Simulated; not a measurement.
# TiOF (sextet): PBE, r2SCAN, PBE0, B3LYP, r2SCAN0, wB97M-V over vertical spin and charge gaps, def2-SVP

Aim: run TiOF (sextet) with these functionals over vertical spin and charge gaps, and hold them against the top wave-function level at the same points.

The runs use an electronic-structure code, Gaussian basis; def2-SVP, all electrons in the functionals.

To be run: PBE, r2SCAN, PBE0, B3LYP, r2SCAN0, wB97M-V, at charge 0, sextet; charge 0, quartet; charge 0, octet; charge 1, quintet; charge 1, septet (not every functional at every point).

11 further runs of the same task are left out: 9 for a known fault of the program, 2 set aside as unsound or not needed.

**1. The geometry**

The geometry is a PBE0/def2-TZVP stationary point (not a proven minimum).

3 atoms, charge 0, spin multiplicity 6.

Atoms are counted from 1 here; the program's logs count them from 0.

Bond lengths: Ti1–O2 2.575 Å, Ti1–F3 1.807 Å. Angles: O2–Ti1–F3 180.0°.

No dispersion term is added; wB97M-V holds VV10 nonlocal correlation. B3LYP takes the VWN-RPA correlation.

The geometry shown and the zero of energy belong to the point charge 0, sextet. The yardstick, UCCSD(T), and other wave-function levels (R restricted, U unrestricted, valence and pair active spaces) come from earlier runs.

**2. PBE, charge 0, sextet**

The input, in.yaml:

```yaml
crystal:
  periodic: [false, false, false]
  atoms:
    - {symbol: Ti, position_ang: [0.000000, 0.000000, 0.256100]}
    - {symbol: O, position_ang: [0.000000, 0.000000, -2.318800]}
    - {symbol: F, position_ang: [0.000000, 0.000000, 2.062700]}
basis:
  gaussian: {orbitals: def2-SVP}
magnetization: {spin_polarized: true, initial_magnetization: 5}
hamiltonian: {xc: {name: PBE}}
output: {orbitals: {seedname: orbitals}}
```

Run with:

```console
> dft run in.yaml --threads 1 --pin off --events-out ev --progress --plain --max-ram 2816MiB --backend cpu
```

What it wrote, cut to the lines that bear on the results:

```text
Functional definition: PBE
  name "PBE"
  cite "Perdew, Burke & Ernzerhof, Phys. Rev. Lett. 77, 3865 (1996) doi:10.1103/PhysRevLett.77.3865"
  parent pbe
[...]
671 factors; their error is unknown
[...]
mean field -27856.31094159 eV, -1023.7005454176 hartree, gradient 9.5e-6 eV, S^2 8.755823; 7 other end points of the search recorded, 0 dependent functions left out
reference -27856.31100682 eV, -1023.7005478148 hartree; 22, 17 occupied and 37, 42 virtual orbitals, 671 factors
Total energy: -27856.31100682 eV, -1023.7005478148 hartree
```

It took 18 s on 1 thread of AMD EPYC 7R13, shared host.

From the report: ⟨S²⟩ of the determinant 8.756 (pure sextet: 8.75).

**3. PBE, charge 0, quartet**

in.yaml: that of step 2 with these lines changed.

```diff
@@ -8,3 +8,3 @@
   gaussian: {orbitals: def2-SVP}
-magnetization: {spin_polarized: true, initial_magnetization: 5}
+magnetization: {spin_polarized: true, initial_magnetization: 3}
 hamiltonian: {xc: {name: PBE}}
```

Same command.

What it wrote, cut to the lines that bear on the results:

```text
Functional definition: PBE
  name "PBE"
  cite "Perdew, Burke & Ernzerhof, Phys. Rev. Lett. 77, 3865 (1996) doi:10.1103/PhysRevLett.77.3865"
  parent pbe
[...]
671 factors; their error is unknown
[...]
mean field -27858.75568149 eV, -1023.7903879518 hartree, gradient 3.1e-6 eV, S^2 3.755553; 10 other end points of the search recorded, 0 dependent functions left out
reference -27858.75575939 eV, -1023.7903908149 hartree; 21, 18 occupied and 38, 41 virtual orbitals, 671 factors
Total energy: -27858.75575939 eV, -1023.7903908149 hartree
```

Wall time 19 s (1 thread of AMD EPYC 7R13, shared host).

From the report: ⟨S²⟩ of the determinant 3.756 (pure quartet: 3.75).

From charge 0, sextet: -56.4 kcal/mol.

**4. PBE, charge 0, octet**

in.yaml: that of step 3 with these lines changed.

```diff
@@ -8,3 +8,3 @@
   gaussian: {orbitals: def2-SVP}
-magnetization: {spin_polarized: true, initial_magnetization: 3}
+magnetization: {spin_polarized: true, initial_magnetization: 7}
 hamiltonian: {xc: {name: PBE}}
```

Same command.

What it wrote, cut to the lines that bear on the results:

```text
Functional definition: PBE
  name "PBE"
  cite "Perdew, Burke & Ernzerhof, Phys. Rev. Lett. 77, 3865 (1996) doi:10.1103/PhysRevLett.77.3865"
  parent pbe
[...]
671 factors; their error is unknown
[...]
mean field -27848.37883952 eV, -1023.4090460432 hartree, gradient 3.5e-6 eV, S^2 15.753578; 26 other end points of the search recorded, 0 dependent functions left out
reference -27848.37889565 eV, -1023.4090481059 hartree; 23, 16 occupied and 36, 43 virtual orbitals, 671 factors
Total energy: -27848.37889565 eV, -1023.4090481059 hartree
```

Wall time 51 s (1 thread of AMD EPYC 7R13, shared host).

From the report: ⟨S²⟩ of the determinant 15.754 (pure octet: 15.75).

From charge 0, sextet: +182.9 kcal/mol.

**5. PBE, charge 1, quintet**

in.yaml: that of step 4 with these lines changed.

```diff
@@ -8,3 +8,4 @@
   gaussian: {orbitals: def2-SVP}
-magnetization: {spin_polarized: true, initial_magnetization: 7}
+total_charge: 1
+magnetization: {spin_polarized: true, initial_magnetization: 4}
 hamiltonian: {xc: {name: PBE}}
```

The command is unchanged.

What it wrote, cut to the lines that bear on the results:

```text
Functional definition: PBE
  name "PBE"
  cite "Perdew, Burke & Ernzerhof, Phys. Rev. Lett. 77, 3865 (1996) doi:10.1103/PhysRevLett.77.3865"
  parent pbe
[...]
671 factors; their error is unknown
[...]
mean field -27849.93674755 eV, -1023.4662981073 hartree, gradient 7.4e-6 eV, S^2 6.007660; 14 other end points of the search recorded, 0 dependent functions left out
reference -27849.93685148 eV, -1023.4663019266 hartree; 21, 17 occupied and 38, 42 virtual orbitals, 671 factors
Total energy: -27849.93685148 eV, -1023.4663019266 hartree
```

It took 24 s on 1 thread of AMD EPYC 7R13, shared host.

From the report: ⟨S²⟩ of the determinant 6.008 (pure quintet: 6.00).

From charge 0, sextet: +147.0 kcal/mol.

**6. PBE, charge 1, septet**

in.yaml: that of step 5 with these lines changed.

```diff
@@ -9,3 +9,3 @@
 total_charge: 1
-magnetization: {spin_polarized: true, initial_magnetization: 4}
+magnetization: {spin_polarized: true, initial_magnetization: 6}
 hamiltonian: {xc: {name: PBE}}
```

Same command.

What it wrote, cut to the lines that bear on the results:

```text
Functional definition: PBE
  name "PBE"
  cite "Perdew, Burke & Ernzerhof, Phys. Rev. Lett. 77, 3865 (1996) doi:10.1103/PhysRevLett.77.3865"
  parent pbe
[...]
671 factors; their error is unknown
[...]
mean field -27844.04175373 eV, -1023.2496610800 hartree, gradient 2.1e-6 eV, S^2 12.004534; 11 other end points of the search recorded, 0 dependent functions left out
reference -27844.04181337 eV, -1023.2496632718 hartree; 22, 16 occupied and 37, 43 virtual orbitals, 671 factors
Total energy: -27844.04181337 eV, -1023.2496632718 hartree
```

Wall time 29 s (1 thread of AMD EPYC 7R13, shared host).

From the report: ⟨S²⟩ of the determinant 12.005 (pure septet: 12.00).

From charge 0, sextet: +282.9 kcal/mol.

**7. r2SCAN, charge 0, sextet**

in.yaml: that of step 6 with these lines changed.

```diff
@@ -8,5 +8,3 @@
   gaussian: {orbitals: def2-SVP}
-total_charge: 1
-magnetization: {spin_polarized: true, initial_magnetization: 6}
-hamiltonian: {xc: {name: PBE}}
-output: {orbitals: {seedname: orbitals}}
+magnetization: {spin_polarized: true, initial_magnetization: 5}
+hamiltonian: {xc: {name: r2SCAN}}
```

The command is unchanged.

What it wrote, cut to the lines that bear on the results:

```text
Functional definition: r2SCAN
  name "r2SCAN"
  cite "Furness, Kaplan, Ning, Perdew & Sun, J. Phys. Chem. Lett. 11, 8208 (2020) doi:10.1021/acs.jpclett.0c02405"
  cite "Furness, Kaplan, Ning, Perdew & Sun, J. Phys. Chem. Lett. 11, 9248 (2020) doi:10.1021/acs.jpclett.0c03077"
  parent r2scan
[...]
671 factors; their error is unknown
[...]
mean field -27864.49615259 eV, -1024.0013463737 hartree, gradient 1.6e-5 eV, S^2 8.760253; 15 other end points of the search recorded, 0 dependent functions left out
reference -27864.49620169 eV, -1024.0013481781 hartree; 22, 17 occupied and 37, 42 virtual orbitals, 671 factors
Total energy: -27864.49620169 eV, -1024.0013481781 hartree
```

It took 32 s on 1 thread of AMD EPYC 7R13, shared host.

From the report: ⟨S²⟩ of the determinant 8.760 (pure sextet: 8.75).

**8. r2SCAN, charge 0, quartet**

in.yaml: that of step 7 with these lines changed.

```diff
@@ -8,3 +8,3 @@
   gaussian: {orbitals: def2-SVP}
-magnetization: {spin_polarized: true, initial_magnetization: 5}
+magnetization: {spin_polarized: true, initial_magnetization: 3}
 hamiltonian: {xc: {name: r2SCAN}}
```

The command is unchanged.

What it wrote, cut to the lines that bear on the results:

```text
Functional definition: r2SCAN
  name "r2SCAN"
  cite "Furness, Kaplan, Ning, Perdew & Sun, J. Phys. Chem. Lett. 11, 8208 (2020) doi:10.1021/acs.jpclett.0c02405"
  cite "Furness, Kaplan, Ning, Perdew & Sun, J. Phys. Chem. Lett. 11, 9248 (2020) doi:10.1021/acs.jpclett.0c03077"
  parent r2scan
[...]
671 factors; their error is unknown
[...]
mean field -27866.68125358 eV, -1024.0816473543 hartree, gradient 6.1e-6 eV, S^2 3.762362; 10 other end points of the search recorded, 0 dependent functions left out
reference -27866.68131020 eV, -1024.0816494350 hartree; 21, 18 occupied and 38, 41 virtual orbitals, 671 factors
Total energy: -27866.68131020 eV, -1024.0816494350 hartree
```

Wall time 36 s (1 thread of AMD EPYC 7R13, shared host).

From the report: ⟨S²⟩ of the determinant 3.762 (pure quartet: 3.75).

From charge 0, sextet: -50.4 kcal/mol.

**9. r2SCAN, charge 0, octet**

in.yaml: that of step 8 with these lines changed.

```diff
@@ -8,3 +8,3 @@
   gaussian: {orbitals: def2-SVP}
-magnetization: {spin_polarized: true, initial_magnetization: 3}
+magnetization: {spin_polarized: true, initial_magnetization: 7}
 hamiltonian: {xc: {name: r2SCAN}}
```

The command is unchanged.

What it wrote, cut to the lines that bear on the results:

```text
Functional definition: r2SCAN
  name "r2SCAN"
  cite "Furness, Kaplan, Ning, Perdew & Sun, J. Phys. Chem. Lett. 11, 8208 (2020) doi:10.1021/acs.jpclett.0c02405"
  cite "Furness, Kaplan, Ning, Perdew & Sun, J. Phys. Chem. Lett. 11, 9248 (2020) doi:10.1021/acs.jpclett.0c03077"
  parent r2scan
[...]
671 factors; their error is unknown
[...]
mean field -27856.56005817 eV, -1023.7097002830 hartree, gradient 2.4e-6 eV, S^2 15.757682; 24 other end points of the search recorded, 0 dependent functions left out
reference -27856.56010133 eV, -1023.7097018692 hartree; 23, 16 occupied and 36, 43 virtual orbitals, 671 factors
Total energy: -27856.56010133 eV, -1023.7097018692 hartree
```

Wall time 2.9 min (1 thread of AMD EPYC 7R13, shared host).

From the report: ⟨S²⟩ of the determinant 15.758 (pure octet: 15.75).

From charge 0, sextet: +183.0 kcal/mol.

**10. r2SCAN, charge 1, quintet**

in.yaml: that of step 9 with these lines changed.

```diff
@@ -8,3 +8,5 @@
   gaussian: {orbitals: def2-SVP}
-magnetization: {spin_polarized: true, initial_magnetization: 7}
+total_charge: 1
+magnetization: {spin_polarized: true, initial_magnetization: 4}
 hamiltonian: {xc: {name: r2SCAN}}
+output: {forces: true}
```

The command is unchanged.

What it wrote:

```text
Functional definition: r2SCAN
  name "r2SCAN"
  cite "Furness, Kaplan, Ning, Perdew & Sun, J. Phys. Chem. Lett. 11, 8208 (2020) doi:10.1021/acs.jpclett.0c02405"
  cite "Furness, Kaplan, Ning, Perdew & Sun, J. Phys. Chem. Lett. 11, 9248 (2020) doi:10.1021/acs.jpclett.0c03077"
  parent r2scan
  parameter k0 = 0.174
  parameter k1 = 0.065
  parameter a1 = 4.9479
  exchange = r2scan_x(k0 = k0, k1 = k1, a1 = a1)
  correlation = r2scan_c
671 factors; their error is unknown
mean field evaluation 1: about -27845.9421 eV, gradient 5.7e1 eV
mean field evaluation 2: about -27511.7332 eV, gradient 1.6e2 eV
mean field evaluation 4: about -27856.7530 eV, gradient 1.7e1 eV
mean field evaluation 8: about -27857.9317 eV, gradient 8.0e-2 eV
mean field evaluation 16: about -27857.9050 eV, gradient 1.1e-4 eV
mean field evaluation 32: about -27858.0785 eV, gradient 8.7e-3 eV
mean field evaluation 64: about -27856.9630 eV, gradient 1.1e-1 eV
mean field evaluation 96: about -27857.8754 eV, gradient 1.7e-4 eV
mean field evaluation 128: about -27857.8754 eV, gradient 2.5e-6 eV
mean field evaluation 160: about -27857.9866 eV, gradient 1.1e0 eV
mean field evaluation 192: about -27857.8932 eV, gradient 1.1e0 eV
mean field evaluation 224: about -27858.0656 eV, gradient 1.8e0 eV
mean field -27858.07846902 eV, -1023.7655008529 hartree, gradient 1.9e-6 eV, S^2 6.010936; 22 other end points of the search recorded, 0 dependent functions left out
the calculation of the forces begins
reference -27858.07853365 eV, -1023.7655032279 hartree; 21, 17 occupied and 38, 42 virtual orbitals, 671 factors
Total energy: -27858.07853365 eV, -1023.7655032279 hartree
Atom 0 at     0.000000     0.000000     0.256100 Å, force     0.000000    -0.000247     1.549653 eV/Å
Atom 1 at     0.000000     0.000000    -2.318800 Å, force    -0.000000     0.000102     0.114421 eV/Å
Atom 2 at     0.000000     0.000000     2.062700 Å, force    -0.000000     0.000145    -1.664074 eV/Å
Dipole moment:     0.000000     0.000041    -0.935153 e Å
```

Wall time 55 s (1 thread of AMD EPYC 7R13, shared host).

From the report: ⟨S²⟩ of the determinant 6.011 (pure quintet: 6.00).

From charge 0, sextet: +148.0 kcal/mol.

**11. r2SCAN, charge 1, septet**

in.yaml: that of step 10 with these lines changed.

```diff
@@ -9,4 +9,3 @@
 total_charge: 1
-magnetization: {spin_polarized: true, initial_magnetization: 4}
+magnetization: {spin_polarized: true, initial_magnetization: 6}
 hamiltonian: {xc: {name: r2SCAN}}
-output: {forces: true}
```

The command is unchanged.

What it wrote, cut to the lines that bear on the results:

```text
Functional definition: r2SCAN
  name "r2SCAN"
  cite "Furness, Kaplan, Ning, Perdew & Sun, J. Phys. Chem. Lett. 11, 8208 (2020) doi:10.1021/acs.jpclett.0c02405"
  cite "Furness, Kaplan, Ning, Perdew & Sun, J. Phys. Chem. Lett. 11, 9248 (2020) doi:10.1021/acs.jpclett.0c03077"
  parent r2scan
[...]
671 factors; their error is unknown
[...]
mean field -27852.22116680 eV, -1023.5502489664 hartree, gradient 2.8e-6 eV, S^2 12.008858; 17 other end points of the search recorded, 0 dependent functions left out
reference -27852.22118990 eV, -1023.5502498154 hartree; 22, 16 occupied and 37, 43 virtual orbitals, 671 factors
Total energy: -27852.22118990 eV, -1023.5502498154 hartree
```

It took 93 s on 1 thread of AMD EPYC 7R13, shared host.

From the report: ⟨S²⟩ of the determinant 12.009 (pure septet: 12.00).

From charge 0, sextet: +283.1 kcal/mol.

**12. PBE0, charge 0, sextet**

in.yaml: that of step 11 with these lines changed.

```diff
@@ -8,4 +8,4 @@
   gaussian: {orbitals: def2-SVP}
-total_charge: 1
-magnetization: {spin_polarized: true, initial_magnetization: 6}
-hamiltonian: {xc: {name: r2SCAN}}
+magnetization: {spin_polarized: true, initial_magnetization: 5}
+hamiltonian: {xc: {name: PBE0}}
+output: {orbitals: {seedname: orbitals}}
```

Launched as before.

What it wrote, cut to the lines that bear on the results:

```text
Functional definition: PBE0
  name "PBE0"
  cite "Adamo & Barone, J. Chem. Phys. 110, 6158 (1999) doi:10.1063/1.478522"
  cite "Perdew, Burke & Ernzerhof, Phys. Rev. Lett. 77, 3865 (1996) doi:10.1103/PhysRevLett.77.3865"
  parent pbe
[...]
602 factors; integrals over basis functions are off by at most 1.2e-3 eV
[...]
mean field -27857.27559149 eV, -1023.7359956478 hartree, gradient 2.0e-5 eV, S^2 8.757003; 8 other end points of the search recorded, 0 dependent functions left out
reference -27857.27564131 eV, -1023.7359974786 hartree; 22, 17 occupied and 37, 42 virtual orbitals, 602 factors
Total energy: -27857.27564131 eV, -1023.7359974786 hartree
```

Wall time 8 s (1 thread of AMD EPYC 7R13, shared host).

From the report: ⟨S²⟩ of the determinant 8.757 (pure sextet: 8.75).

**13. PBE0, charge 0, quartet**

in.yaml: that of step 12 with these lines changed.

```diff
@@ -8,3 +8,3 @@
   gaussian: {orbitals: def2-SVP}
-magnetization: {spin_polarized: true, initial_magnetization: 5}
+magnetization: {spin_polarized: true, initial_magnetization: 3}
 hamiltonian: {xc: {name: PBE0}}
```

The command is unchanged.

What it wrote, cut to the lines that bear on the results:

```text
Functional definition: PBE0
  name "PBE0"
  cite "Adamo & Barone, J. Chem. Phys. 110, 6158 (1999) doi:10.1063/1.478522"
  cite "Perdew, Burke & Ernzerhof, Phys. Rev. Lett. 77, 3865 (1996) doi:10.1103/PhysRevLett.77.3865"
  parent pbe
[...]
602 factors; integrals over basis functions are off by at most 1.2e-3 eV
[...]
mean field -27859.24404328 eV, -1023.8083349168 hartree, gradient 2.5e-6 eV, S^2 3.755510; 6 other end points of the search recorded, 0 dependent functions left out
reference -27859.24411641 eV, -1023.8083376042 hartree; 21, 18 occupied and 38, 41 virtual orbitals, 602 factors
Total energy: -27859.24411641 eV, -1023.8083376042 hartree
```

Wall time 19 s (1 thread of AMD EPYC 7R13, shared host).

From the report: ⟨S²⟩ of the determinant 3.756 (pure quartet: 3.75).

From charge 0, sextet: -45.4 kcal/mol.

**14. PBE0, charge 0, octet**

in.yaml: that of step 13 with these lines changed.

```diff
@@ -8,3 +8,3 @@
   gaussian: {orbitals: def2-SVP}
-magnetization: {spin_polarized: true, initial_magnetization: 3}
+magnetization: {spin_polarized: true, initial_magnetization: 7}
 hamiltonian: {xc: {name: PBE0}}
```

The command is unchanged.

What it wrote, cut to the lines that bear on the results:

```text
Functional definition: PBE0
  name "PBE0"
  cite "Adamo & Barone, J. Chem. Phys. 110, 6158 (1999) doi:10.1063/1.478522"
  cite "Perdew, Burke & Ernzerhof, Phys. Rev. Lett. 77, 3865 (1996) doi:10.1103/PhysRevLett.77.3865"
  parent pbe
[...]
602 factors; integrals over basis functions are off by at most 1.2e-3 eV
[...]
mean field -27849.17710860 eV, -1023.4383818908 hartree, gradient 2.2e-6 eV, S^2 15.754357; 16 other end points of the search recorded, 0 dependent functions left out
reference -27849.17715008 eV, -1023.4383834151 hartree; 23, 16 occupied and 36, 43 virtual orbitals, 602 factors
Total energy: -27849.17715008 eV, -1023.4383834151 hartree
```

Wall time 57 s (1 thread of AMD EPYC 7R13, shared host).

From the report: ⟨S²⟩ of the determinant 15.754 (pure octet: 15.75).

From charge 0, sextet: +186.8 kcal/mol.

(Continued in part 2 of 3.)
